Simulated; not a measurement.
# TiAl: energy landscapes

The task, for TiAl: disturb the structure and relax it again and break the symmetry and see whether a relaxation comes back.

Program: an electronic-structure code. Level of theory: DFT PBE, scalar-relativistic, plane waves, PAW. These are calculated values, not measurements.

1 further run of the same task is left out (set aside as unsound or not needed).

### 1 The structure to begin with

Symmetry: P4/mmm, No. 123, tetragonal system. The conventional cell has a = 2.822 Å, b = 2.822 Å, c = 4.077 Å, α = 90.00°, β = 90.00°, γ = 90.00°. Ti (site symmetry 4/mmm) has 4 Ti at 2.82 Å and 8 Al at 2.85 Å as nearest neighbours. Al (site symmetry 4/mmm) is surrounded by 4 Al at 2.82 Å and 8 Ti at 2.85 Å.

As a file:

```xyz
2
Lattice="2.8221 0.0000 0.0000 0.0000 2.8221 0.0000 0.0000 0.0000 4.0768" Properties=species:S:1:pos:R:3 pbc="T T T"
Ti    0.0000    0.0000    0.0000
Al    1.4110    1.4110    2.0384
```

This cell was relaxed beforehand with the same method: volume 16.23 Å³/atom, gap on the mesh none (metal).

### 2 The reference cell

Reference values: F = -3037.9917 eV; pressure 0.02 GPa; largest force 0.000 eV/Å; gap on the mesh none (metal). It was computed beforehand with the settings of the runs below.

### 3 Breaking the symmetry

All atoms moved at random, sigma 0.25 Å a component. Displacements in the unstrained cell, with the mean shift removed:

```csv
atom,ux (Å),uy (Å),uz (Å)
Ti1,-0.126,0.076,0.006
Al2,0.126,-0.076,-0.006
```

### 4 The disturbed cell, one point

input.yaml reads:

```yaml
crystal:
  lattice:
    - [2.8220914054, 0.0, 0.0]
    - [0.0, 2.8220914054, 0.0]
    - [0.0, 0.0, 4.076765125]
  atoms:
    - { symbol: Ti, position: [-0.0447346135, 0.0270397418, 0.0013695559] }
    - { symbol: Al, position: [0.5447346135, 0.4729602582, 0.4986304441] }
basis:
  ecutwfc: 420
kpoints:
  mp_grid: { grid: [12, 12, 8] }
hamiltonian:
  xc: pbe
scf:
  occupations: { method: gaussian, width: 0.15 }
output:
  forces: true
  stress: true
  eigenvalues: true
```

Started as:

```console
> dft run input.yaml --threads 2 --pin off --max-ram 5120MiB --backend cpu --events-out ev --progress --plain --runs-dir out
```

The log of the run, cut to the lines that bear on the results:

```text
Warning: RAYON_NUM_THREADS=2 ignored (pool sized by the plan → 2); use --threads N
[...]
Pseudopotentials: kind: paw
Pseudopotential: Ti, paw, valence charge 12, recommended cutoff 420 eV (normal), Ti.paw
Pseudopotential: Al, paw, valence charge 3, recommended cutoff 420 eV (normal), Al.paw
Functional definition: PBE
[...]
Crystal: 2 atoms, lattice volume = 32.468 Å³
Basis set: ecut = 420 eV, 649 PW (Γ), exchange–correlation on 40×40×60 points (8 copies of the dense FFT grid, shifted against one another)
Bands: 12, of which v1, the nominal top of the filled ones, is band 8 counted from 1 (7 counted from 0)
Symmetry: 1 space group operations
Space group: P1 (ITA 1), of the structure as read, at distance tolerance 3.2e-5 Å
k-points: 580 of 1152 (time reversal used)
[...]
SCF iter   1: F=—  HF=-3037.799923 eV  |F-HF|=—  |Δ(HF+E_count)|=         —  Δρ=2.71e-3  dr2=1.89e-3  ethr=1.77e-3  ⟨swp⟩=4.9  Hψ=34636  notcnv=0
[...]
SCF iter   6: F=-3037.799585 eV  HF=-3037.799585 eV  |F-HF|=9.96e-11  |Δ(HF+E_count)|=   4.20e-8  Δρ=4.40e-6  dr2=3.06e-9  ethr=6.67e-10  ⟨swp⟩=4.1  Hψ=19877  notcnv=0
[...]
SCF converged after 6 iterations
Free energy (F): -3037.799585 eV
[...]
E sigma→0 (E₀):  -3037.789131 eV
Entropy (-TS):   -0.020907 eV (-10.453 meV/atom)
Fermi energy:    10.933295 eV
[...]
--- Forces (eV/Å), atoms counted from 1 ---
  atom   1  Ti     1.09453610    -0.70865484    -0.07569539
  atom   2  Al    -1.09454451     0.70865765     0.07568987
[...]
--- Stress (GPa, compression-positive) ---
        0.658780      -1.107183      -0.231589
       -1.107182       1.367079       0.150542
       -0.231588       0.150542       4.357960
  P = ⅓ Tr σ = 2.1279 GPa (21.279 kbar)
--- Band table (eV; the first three rows and the last of 580) ---
  k-point 0: bands = ["-45.6248", "-22.0268", "-21.5954", "-21.5940", "1.9415", "9.0829", "10.1006", "10.5641", "13.1147", "13.1695", "14.2695", "16.9956"]
[...]
```

Wall time 14 s (2 threads of Intel Xeon at 2.50GHz (Skylake/Cascade Lake), shared host); peak memory 0.58 GiB.

### 5 Relaxation of the disturbed structure

Edit input.yaml of step 4 so:

```diff
@@ -20 +20,6 @@
   eigenvalues: true
+relax:
+  adjacent_minimum: "off"
+  f_tol: 0.01
+  max_steps: 80
+  cell: { stress_tol: 0.1 }
```

Started as:

```console
> dft run input.yaml --threads 2 --pin off --max-ram 5120MiB --backend cpu --events-out ev --progress --plain --runs-dir out
```

The log of the run:

```text
Warning: RAYON_NUM_THREADS=2 ignored (pool sized by the plan → 2); use --threads N
Engine: dft, x86_64-unknown-linux-gnu
[... 4 set-up lines as earlier in the session ...]
  parameter kappa = 0.804
  parameter beta = 0.06672455060314922
  exchange = pbe_x(kappa = kappa, mu = beta*pi^2/3)
  correlation = pbe_c(beta = beta)
Crystal: 2 atoms, lattice volume = 32.468 Å³
Basis set: ecut = 420 eV, 649 PW (Γ), exchange–correlation on 40×40×60 points (8 copies of the dense FFT grid, shifted against one another)
Bands: 12, of which v1, the nominal top of the filled ones, is band 8 counted from 1 (7 counted from 0)
[... 2 set-up lines as earlier in the session ...]
k-points: 580 of 1152 (time reversal used)
Non-local potential: Ti, projectors of the file, l = 0: 3, l = 1: 2, l = 2: 3, l = 3: 1
Non-local potential: Al, projectors of the file, l = 0: 2, l = 1: 2, l = 2: 1
PAW form: soft (Blöchl's): semilocal exchange-correlation on the pseudo side does not see the compensation charge
PAW one-centre angular grid: Ti, 590 points (default); XC on 64 Gauss nodes
PAW one-centre angular grid: Al, 110 points (default); XC on 64 Gauss nodes
Initial density: superposition of atomic densities (neutral atoms: chi_scale 0, normalization atom), corrected by the library's trained network
Initial wavefunctions: pseudopotential atomic-orbital guess
Functional: x = pbe(κ = 0.804, μ = 0.2195149727645171), c = pbe(β = 0.06672455060314922)
SCF iter   1: F=—  HF=-3037.799923 eV  |F-HF|=—  |Δ(HF+E_count)|=         —  Δρ=2.71e-3  dr2=1.89e-3  ethr=1.77e-3  ⟨swp⟩=4.9  Hψ=34636  notcnv=0
preconditioner: auto → none  [metal: Δε(μ)=0.008 eV  Ē_g=5.255 eV  σ=0.150 eV  W_gap=0.03  n_scr=6 (ndim 8)  ℏωp=17.2 eV  f_vac=0.000  D(μ)=1.84/eV (n_scr^D=20)  sad-step TF]
SCF iter   2: F=—  HF=-3037.799645 eV  |F-HF|=—  |Δ(HF+E_count)|=   2.77e-4  Δρ=1.54e-3  dr2=7.63e-4  ethr=1.26e-5  ⟨swp⟩=1.2  Hψ=11794  notcnv=0
SCF iter   3: F=—  HF=-3037.799588 eV  |F-HF|=—  |Δ(HF+E_count)|=   5.77e-5  Δρ=1.22e-4  dr2=4.19e-6  ethr=5.09e-6  ⟨swp⟩=2.0  Hψ=8369  notcnv=0
SCF iter   4: F=—  HF=-3037.799585 eV  |F-HF|=—  |Δ(HF+E_count)|=   3.00e-6  Δρ=4.30e-5  dr2=7.81e-7  ethr=2.79e-8  ⟨swp⟩=2.7  Hψ=10602  notcnv=0
SCF iter   5: F=—  HF=-3037.799585 eV  |F-HF|=—  |Δ(HF+E_count)|=   1.45e-7  Δρ=1.57e-5  dr2=1.76e-7  ethr=5.21e-9  ⟨swp⟩=2.1  Hψ=9277  notcnv=0
SCF iter   6: F=-3037.799585 eV  HF=-3037.799585 eV  |F-HF|=1.00e-10  |Δ(HF+E_count)|=   4.20e-8  Δρ=4.40e-6  dr2=3.06e-9  ethr=6.67e-10  ⟨swp⟩=4.1  Hψ=19871  notcnv=0
SCF 1 converged in 6 iterations: F = -3037.799585 eV  dr2 = 3.06e-9
relax step   1: F+E_penalty+E_count = -3037.79958453 eV  Δ(F+E_penalty+E_count) = +0.000e0 eV  max|allowed force component| = 1.095e0 eV/Å  Δτ_max = 0.0000 Å  P = +2.128 GPa  Ω = 32.468 Å³  (6 SCF iters, dr2 threshold 1.00e-7 eV, accepted)
Crystal: 2 atoms, lattice volume = 31.650 Å³
Basis set: ecut = 420 eV, 635 PW (Γ), exchange–correlation on 40×40×60 points (8 copies of the dense FFT grid, shifted against one another)
Initial density: handed on by an earlier stage of this run
Initial wavefunctions: those handed on with the density
iter 1 solved again at ethr=3.64e-4 eV; its pass at ethr=3.10e-3 eV (dr2=5.46e-2 eV) is discarded
SCF iter   1: F=—  HF=-3037.959369 eV  |F-HF|=—  |Δ(HF+E_count)|=         —  Δρ=2.01e-2  dr2=5.48e-2  ethr=3.64e-4  ⟨swp⟩=1.0  Hψ=45786  notcnv=0
preconditioner: auto → none  [metal: Δε(μ)=0.014 eV  Ē_g=5.422 eV  σ=0.150 eV  W_gap=0.05  n_scr=6 (ndim 8)  ℏωp=17.5 eV  f_vac=0.000  D(μ)=1.65/eV (n_scr^D=14)]
SCF iter   2: F=—  HF=-3037.954533 eV  |F-HF|=—  |Δ(HF+E_count)|=   4.84e-3  Δρ=8.81e-3  dr2=7.90e-3  ethr=3.64e-4  ⟨swp⟩=1.7  Hψ=9018  notcnv=0
SCF iter   3: F=—  HF=-3037.956808 eV  |F-HF|=—  |Δ(HF+E_count)|=   2.27e-3  Δρ=1.74e-3  dr2=5.90e-4  ethr=5.27e-5  ⟨swp⟩=2.3  Hψ=10137  notcnv=0
SCF iter   4: F=—  HF=-3037.956860 eV  |F-HF|=—  |Δ(HF+E_count)|=   5.30e-5  Δρ=6.26e-4  dr2=1.02e-4  ethr=3.94e-6  ⟨swp⟩=2.0  Hψ=8994  notcnv=0
SCF iter   5: F=—  HF=-3037.956871 eV  |F-HF|=—  |Δ(HF+E_count)|=   1.09e-5  Δρ=1.71e-4  dr2=3.27e-6  ethr=6.83e-7  ⟨swp⟩=2.2  Hψ=9008  notcnv=0
SCF iter   6: F=-3037.956873 eV  HF=-3037.956873 eV  |F-HF|=7.87e-8  |Δ(HF+E_count)|=   1.52e-6  Δρ=3.36e-5  dr2=9.99e-8  ethr=1.33e-9  ⟨swp⟩=3.0  Hψ=25854  notcnv=0
SCF 2 converged in 6 iterations: F = -3037.956873 eV  dr2 = 9.99e-8
relax step   2: F+E_penalty+E_count = -3037.95687298 eV  Δ(F+E_penalty+E_count) = -1.573e-1 eV  max|allowed force component| = 4.363e-1 eV/Å  Δτ_max = 0.1964 Å  P = +3.316 GPa  Ω = 31.650 Å³  energy of the carried Pulay correction = +2.200e-4 eV  (6 SCF iters, dr2 threshold 2.00e-7 eV, accepted)
Crystal: 2 atoms, lattice volume = 32.799 Å³
Basis set: ecut = 420 eV, 661 PW (Γ), exchange–correlation on 40×40×60 points (8 copies of the dense FFT grid, shifted against one another)
iter 1 solved again at ethr=3.18e-5 eV; its pass at ethr=3.10e-3 eV (dr2=4.76e-3 eV) is discarded
SCF iter   1: F=—  HF=-3037.990648 eV  |F-HF|=—  |Δ(HF+E_count)|=         —  Δρ=5.48e-3  dr2=4.75e-3  ethr=3.18e-5  ⟨swp⟩=1.0  Hψ=49099  notcnv=0
preconditioner: auto → none  [metal: Δε(μ)=0.026 eV  Ē_g=5.237 eV  σ=0.150 eV  W_gap=0.10  n_scr=6 (ndim 8)  ℏωp=17.2 eV  f_vac=0.000  D(μ)=1.70/eV (n_scr^D=14)]
SCF iter   2: F=—  HF=-3037.989988 eV  |F-HF|=—  |Δ(HF+E_count)|=   6.60e-4  Δρ=2.43e-3  dr2=6.20e-4  ethr=3.17e-5  ⟨swp⟩=2.0  Hψ=9915  notcnv=0
SCF iter   3: F=—  HF=-3037.990123 eV  |F-HF|=—  |Δ(HF+E_count)|=   1.35e-4  Δρ=4.82e-4  dr2=2.33e-5  ethr=4.14e-6  ⟨swp⟩=2.0  Hψ=9965  notcnv=0
SCF iter   4: F=—  HF=-3037.990171 eV  |F-HF|=—  |Δ(HF+E_count)|=   4.76e-5  Δρ=9.21e-5  dr2=1.57e-6  ethr=1.56e-7  ⟨swp⟩=2.9  Hψ=10849  notcnv=0
SCF iter   5: F=—  HF=-3037.990171 eV  |F-HF|=—  |Δ(HF+E_count)|=   4.65e-7  Δρ=2.39e-5  dr2=4.01e-7  ethr=1.05e-8  ⟨swp⟩=2.2  Hψ=9447  notcnv=0
SCF iter   6: F=-3037.990171 eV  HF=-3037.990171 eV  |F-HF|=1.37e-9  |Δ(HF+E_count)|=   1.02e-7  Δρ=8.40e-6  dr2=7.54e-9  ethr=1.33e-9  ⟨swp⟩=4.1  Hψ=20139  notcnv=0
SCF 3 converged in 6 iterations: F = -3037.990171 eV  dr2 = 7.54e-9
relax step   3: F+E_penalty+E_count = -3037.99017112 eV  Δ(F+E_penalty+E_count) = -3.330e-2 eV  max|allowed force component| = 7.496e-3 eV/Å  Δτ_max = 0.0480 Å  P = -1.125 GPa  Ω = 32.799 Å³  energy of the carried Pulay correction = -8.751e-5 eV  (6 SCF iters, dr2 threshold 2.00e-7 eV, accepted)
Crystal: 2 atoms, lattice volume = 32.481 Å³
iter 1 solved again at ethr=5.04e-7 eV; its pass at ethr=3.10e-3 eV (dr2=7.56e-5 eV) is discarded
SCF iter   1: F=—  HF=-3037.991849 eV  |F-HF|=—  |Δ(HF+E_count)|=         —  Δρ=6.18e-4  dr2=8.90e-5  ethr=5.04e-7  ⟨swp⟩=2.0  Hψ=44449  notcnv=0
preconditioner: auto → none  [metal: Δε(μ)=0.026 eV  Ē_g=5.284 eV  σ=0.150 eV  W_gap=0.10  n_scr=6 (ndim 8)  ℏωp=17.2 eV  f_vac=0.000  D(μ)=1.68/eV (n_scr^D=14)]
SCF iter   2: F=—  HF=-3037.991858 eV  |F-HF|=—  |Δ(HF+E_count)|=   9.53e-6  Δρ=2.74e-4  dr2=8.47e-6  ethr=5.04e-7  ⟨swp⟩=2.0  Hψ=8999  notcnv=0
SCF iter   3: F=—  HF=-3037.991859 eV  |F-HF|=—  |Δ(HF+E_count)|=   3.53e-7  Δρ=8.34e-5  dr2=7.73e-7  ethr=5.65e-8  ⟨swp⟩=2.0  Hψ=8132  notcnv=0
iter 4 did not close the SCF: its close was put off for the readings that it lacked (scf_convergence_deferred on its scf_iter line)
SCF iter   4: F=-3037.991859 eV  HF=-3037.991859 eV  |F-HF|=3.58e-8  |Δ(HF+E_count)|=   2.36e-7  Δρ=1.01e-5  dr2=5.31e-8  ethr=5.15e-9  ⟨swp⟩=2.1  Hψ=8708  notcnv=0
iter 5 did not close the SCF: its close was put off for the readings that it lacked (scf_convergence_deferred on its scf_iter line)
SCF iter   5: F=-3037.991859 eV  HF=-3037.991859 eV  |F-HF|=6.76e-9  |Δ(HF+E_count)|=   8.07e-9  Δρ=4.21e-6  dr2=9.62e-9  ethr=3.54e-10  ⟨swp⟩=2.1  Hψ=9409  notcnv=0
SCF iter   6: F=-3037.991859 eV  HF=-3037.991859 eV  |F-HF|=5.30e-10  |Δ(HF+E_count)|=   2.08e-9  Δρ=1.45e-6  dr2=8.50e-10  ethr=6.41e-11  ⟨swp⟩=1.7  Hψ=19799  notcnv=0
SCF 4 converged in 6 iterations: F = -3037.991859 eV  dr2 = 8.50e-10
relax step   4: F+E_penalty+E_count = -3037.99185897 eV  Δ(F+E_penalty+E_count) = -1.688e-3 eV  max|allowed force component| = 2.258e-4 eV/Å  Δτ_max = 0.0012 Å  P = -0.031 GPa  Ω = 32.481 Å³  energy of the carried Pulay correction = -3.292e-6 eV  (6 SCF iters, dr2 threshold 2.00e-7 eV, accepted)
Initial wavefunctions: pseudopotential atomic-orbital guess (no wavefunctions were taken with the density)
iter 1 solved again at ethr=3.59e-9 eV; its pass at ethr=3.10e-3 eV (dr2=5.38e-7 eV) is discarded
SCF iter   1: F=—  HF=-3037.991828 eV  |F-HF|=—  |Δ(HF+E_count)|=         —  Δρ=4.15e-5  dr2=1.33e-8  ethr=3.59e-9  ⟨swp⟩=2.9  Hψ=55535  notcnv=0
preconditioner: auto → none  [metal: Δε(μ)=0.028 eV  Ē_g=5.282 eV  σ=0.150 eV  W_gap=0.11  n_scr=6 (ndim 8)  ℏωp=17.2 eV  f_vac=0.000  D(μ)=1.68/eV (n_scr^D=14)]
SCF iter   2: F=—  HF=-3037.991863 eV  |F-HF|=—  |Δ(HF+E_count)|=   3.48e-5  Δρ=2.08e-5  dr2=3.21e-9  ethr=8.89e-11  ⟨swp⟩=2.5  Hψ=11126  notcnv=0
SCF iter   3: F=—  HF=-3037.991863 eV  |F-HF|=—  |Δ(HF+E_count)|=   2.95e-7  Δρ=3.33e-6  dr2=6.30e-10  ethr=2.14e-11  ⟨swp⟩=2.1  Hψ=8365  notcnv=0
iter 4 did not close the SCF: its close was put off for the readings that it lacked (scf_convergence_deferred on its scf_iter line)
SCF iter   4: F=-3037.991863 eV  HF=-3037.991863 eV  |F-HF|=7.73e-12  |Δ(HF+E_count)|=   7.23e-9  Δρ=3.31e-7  dr2=4.28e-11  ethr=4.20e-12  ⟨swp⟩=2.0  Hψ=8921  notcnv=0
iter 5 did not close the SCF: its close was put off for the readings that it lacked (scf_convergence_deferred on its scf_iter line)
SCF iter   5: F=-3037.991863 eV  HF=-3037.991863 eV  |F-HF|=2.27e-12  |Δ(HF+E_count)|=  1.05e-11  Δρ=1.27e-7  dr2=2.65e-12  ethr=1.00e-12  ⟨swp⟩=1.1  Hψ=7078  notcnv=0
SCF iter   6: F=-3037.991863 eV  HF=-3037.991863 eV  |F-HF|=4.55e-13  |Δ(HF+E_count)|=  2.27e-12  Δρ=5.31e-8  dr2=4.23e-13  ethr=1.00e-12  ⟨swp⟩=2.0  Hψ=17986  notcnv=0
SCF 5 converged in 6 iterations: F = -3037.991863 eV  dr2 = 4.23e-13
relax step   5: F+E_penalty+E_count = -3037.99186285 eV  Δ(F+E_penalty+E_count) = -3.878e-6 eV  max|allowed force component| = 2.244e-4 eV/Å  Δτ_max = 0.0000 Å  P = -0.029 GPa  Ω = 32.481 Å³  stress off target by 6.60e-2 GPa  SCF on the basis re-selected at this cell (its energy is not comparable with the rows above)  (6 SCF iters)
basis re-selected at this cell: Δ(F+E_penalty+E_count) = -3.878e-6 eV, ΔP = +0.002 GPa vs the last step (what re-selecting the basis moved, of the pressure what is left beyond the Pulay correction that the steps carried, after the strain that the cell walked since its last selection, with what the two solves' SCF thresholds leave and, on support functions, any second-order correction that the steps lacked; it is no measure of the basis error at this ecutwfc). This SCF's stress stands 6.60e-2 GPa from its target on what of the cell is left free (relax.cell.stress_tol is 1.00e-1 GPa) and its largest allowed force component is 2.24e-4 eV/Å (relax.f_tol is 1.00e-2 eV/Å): within both
SCF converged after 6 iterations
Free energy (F): -3037.991863 eV
Harris-Foulkes:  -3037.991863 eV  (|F-HF|=4.55e-13)
Internal energy: -3037.972952 eV  (E = F + TS)
E sigma→0 (E₀):  -3037.982408 eV
Entropy (-TS):   -0.018911 eV (-9.455 meV/atom)
Fermi energy:    10.957476 eV
--- Per-component energies (eV) ---
  E_band       = -165.043642
  E_kinetic    = 296.403686
  E_local      = -1076.816732  (includes V_loc(G=0)·N_el)
  E_nonlocal   = 19.091723
  E_hartree    = 461.559458
  E_xc         = -137.730277
  E_vxc        = -151.601392  (∫ρ·V_xc dr)
  E_paw        = -1515.529013  (= ΣΔE_a)
  E_vpaw       = -175.239956  (= ΣTr[D̂ρ^β])
  E_aug_tail   = 0.000127  (compensation charges beyond the density's cutoff)
  E_ewald      = -1084.951926
  E_smearing   = -0.018911  (= −TS)
  E_closure    = -0.000000  (closes the sum)
  Σ components = -3037.991863   (vs F -3037.991863, Δ=0.00e0)
--- Forces (eV/Å), atoms counted from 1 ---
  atom   1  Ti     0.00022441    -0.00010831     0.00000920
  atom   2  Al    -0.00022441     0.00010831    -0.00000939
  max |Σ_I F_I| component: 1.90e-7 eV/Å
--- Stress (GPa, compression-positive) ---
       -0.013691      -0.052251       0.003109
       -0.052251      -0.013551      -0.002059
        0.003109      -0.002059      -0.060925
  P = ⅓ Tr σ = -0.0294 GPa (-0.294 kbar)
--- Band table (eV; the first three rows and the last of 580) ---
  k-point 0: bands = ["-45.6464", "-22.0457", "-21.6135", "-21.6131", "1.9401", "9.1034", "10.1135", "10.6194", "13.1091", "13.1132", "14.2482", "17.1398"]
  k-point 1: bands = ["-45.6463", "-22.0482", "-21.6134", "-21.6130", "2.0829", "8.4931", "10.1374", "10.9095", "13.0518", "13.0560", "14.2502", "17.6082"]
  k-point 2: bands = ["-45.6461", "-22.0543", "-21.6132", "-21.6128", "2.4892", "7.3532", "10.1963", "11.2816", "12.9215", "12.9261", "14.2550", "18.7311"]
  k-point 579: bands = ["-45.5329", "-22.0170", "-22.0162", "-21.9464", "8.4521", "8.6987", "8.7096", "12.7120", "13.0901", "13.6701", "15.1027", "15.1237"]
--- Relaxed structure (4 steps of the walk, 4 accepted, 1 SCFs on fresh bases) ---
  F+E_penalty+E_count = -3037.99186285 eV   max|allowed force component| = 2.244e-4 eV/Å   (the final SCF, on the basis selected at the relaxed cell)
  cell:  # Å, volume = 32.4806 Å³
    - [2.826305464586736, 0.0016845150898508348, -3.907856275767465e-5]
    - [0.0016845150898508348, 2.8263027154019795, 2.5828381838157414e-5]
    - [-5.645250238201651e-5, 3.731142305011873e-5, 4.066175144229345]
  atoms:
    - { symbol: Ti, position: [-8.971234349678765e-6, 4.313582089704527e-6, -1.9619203150319625e-7] }
    - { symbol: Al, position: [0.5000089712343496, 0.4999956864179103, 0.5000001961920314] }
```

Run time: 98 s. Hardware: 2 threads of Intel Xeon at 2.50GHz (Skylake/Cascade Lake), shared host; peak memory 0.64 GiB.

Step by step:

| step | energy from step 1 (eV/cell) | largest force component (eV/Å) | pressure (GPa) | volume (Å³) |
| --- | --- | --- | --- | --- |
| 1 | 0.0000 | 1.0945 | 2.13 | 32.47 |
| 2 | -0.1573 | 0.4363 | 3.32 | 31.65 |
| 3 | -0.1906 | 0.0075 | -1.12 | 32.80 |
| 4 | -0.1923 | 0.0002 | -0.03 | 32.48 |
| 5 | -0.1923 | 0.0002 | -0.03 | 32.48 |

Step 1 is the start. Step 5 repeats the geometry before it on a plane-wave basis chosen anew for that cell, so its energy need not be comparable with the rows above.

|  | before | after | change |
| --- | --- | --- | --- |
| a (Å) | 2.822 | 2.826 | +0.1 % |
| b (Å) | 2.822 | 2.826 | +0.1 % |
| c (Å) | 4.077 | 4.066 | -0.3 % |
| γ (°) | 90.00 | 89.93 | -0.1 % |
| volume (Å³/atom) | 16.23 | 16.24 | 0.0 % |
| shortest distance (Å) | 2.652 | 2.826 | +6.6 % |
| space group (0.01 Å) | P1 | P4/mmm | changed |

### 6 The disturbance

All atoms moved at random, sigma 0.4 Å a component, cell strained at random, sigma 0.1. Displacements in the unstrained cell, with the mean shift removed:

```csv
atom,ux (Å),uy (Å),uz (Å)
Ti1,0.068,0.306,-0.277
Al2,-0.068,-0.306,0.277
```

Strain (xx, yy, zz, yz, xz, xy; engineering shear): (0.0438, 0.0177, 0.0527, -0.0380, -0.0173, 0.0148).

### 7 The disturbed cell, one point

input.yaml reads:

```yaml
crystal:
  lattice:
    - [2.9455627778, 0.020938077, -0.0243562347]
    - [0.020938077, 2.871992415, -0.0536486607]
    - [-0.035184774, -0.0775003207, 4.2917394701]
  atoms:
    - { symbol: Ti, position: [0.0239726311, 0.1085584043, -0.0680318636] }
    - { symbol: Al, position: [0.4760273689, 0.3914415957, 0.5680318636] }
basis:
  ecutwfc: 420
kpoints:
  mp_grid: { grid: [12, 12, 8] }
hamiltonian:
  xc: pbe
scf:
  occupations: { method: gaussian, width: 0.15 }
output:
  forces: true
  stress: true
  eigenvalues: true
```

Started as:

```console
> dft run input.yaml --threads 2 --pin off --max-ram 5120MiB --backend cpu --events-out ev --progress --plain --runs-dir out
```

The log of the run, cut to the lines that bear on the results:

```text
Warning: RAYON_NUM_THREADS=2 ignored (pool sized by the plan → 2); use --threads N
[...]
[... 4 set-up lines as earlier in the session ...]
[...]
Crystal: 2 atoms, lattice volume = 36.290 Å³
Basis set: ecut = 420 eV, 697 PW (Γ), exchange–correlation on 40×40×60 points (8 copies of the dense FFT grid, shifted against one another)
Bands: 12, of which v1, the nominal top of the filled ones, is band 8 counted from 1 (7 counted from 0)
[... 1 set-up line as earlier in the session ...]
Space group: P1 (ITA 1), of the structure as read, at distance tolerance 3.3e-5 Å
k-points: 580 of 1152 (time reversal used)
[...]
SCF iter   1: F=—  HF=-3036.159183 eV  |F-HF|=—  |Δ(HF+E_count)|=         —  Δρ=4.40e-3  dr2=3.66e-3  ethr=1.77e-3  ⟨swp⟩=5.0  Hψ=37478  notcnv=0
[...]
SCF iter   6: F=-3036.159743 eV  HF=-3036.159743 eV  |F-HF|=1.80e-9  |Δ(HF+E_count)|=   9.25e-8  Δρ=9.72e-6  dr2=3.14e-8  ethr=6.67e-10  ⟨swp⟩=5.1  Hψ=29976  notcnv=0
[...]
SCF converged after 6 iterations
Free energy (F): -3036.159743 eV
[...]
E sigma→0 (E₀):  -3036.146367 eV
Entropy (-TS):   -0.026751 eV (-13.376 meV/atom)
Fermi energy:    9.437848 eV
[...]
--- Forces (eV/Å), atoms counted from 1 ---
  atom   1  Ti    -0.92986007    -2.93058777     4.45271742
  atom   2  Al     0.92984162     2.93053184    -4.45275779
[...]
--- Stress (GPa, compression-positive) ---
        9.772414       2.324047      -4.518960
        2.324048       2.259595     -15.928109
       -4.518963     -15.928104      16.429212
  P = ⅓ Tr σ = 9.4871 GPa (94.871 kbar)
--- Band table (eV; the first three rows and the last of 580) ---
  k-point 0: bands = ["-47.1022", "-23.5391", "-23.2044", "-23.1205", "1.0857", "7.2088", "8.5121", "9.7292", "10.9244", "11.5054", "12.4473", "14.3280"]
[...]
```

It took 18 s on 2 threads of Intel Xeon at 2.50GHz (Skylake/Cascade Lake), shared host; peak memory 0.61 GiB.

(Part 1 of 2 ends here.)
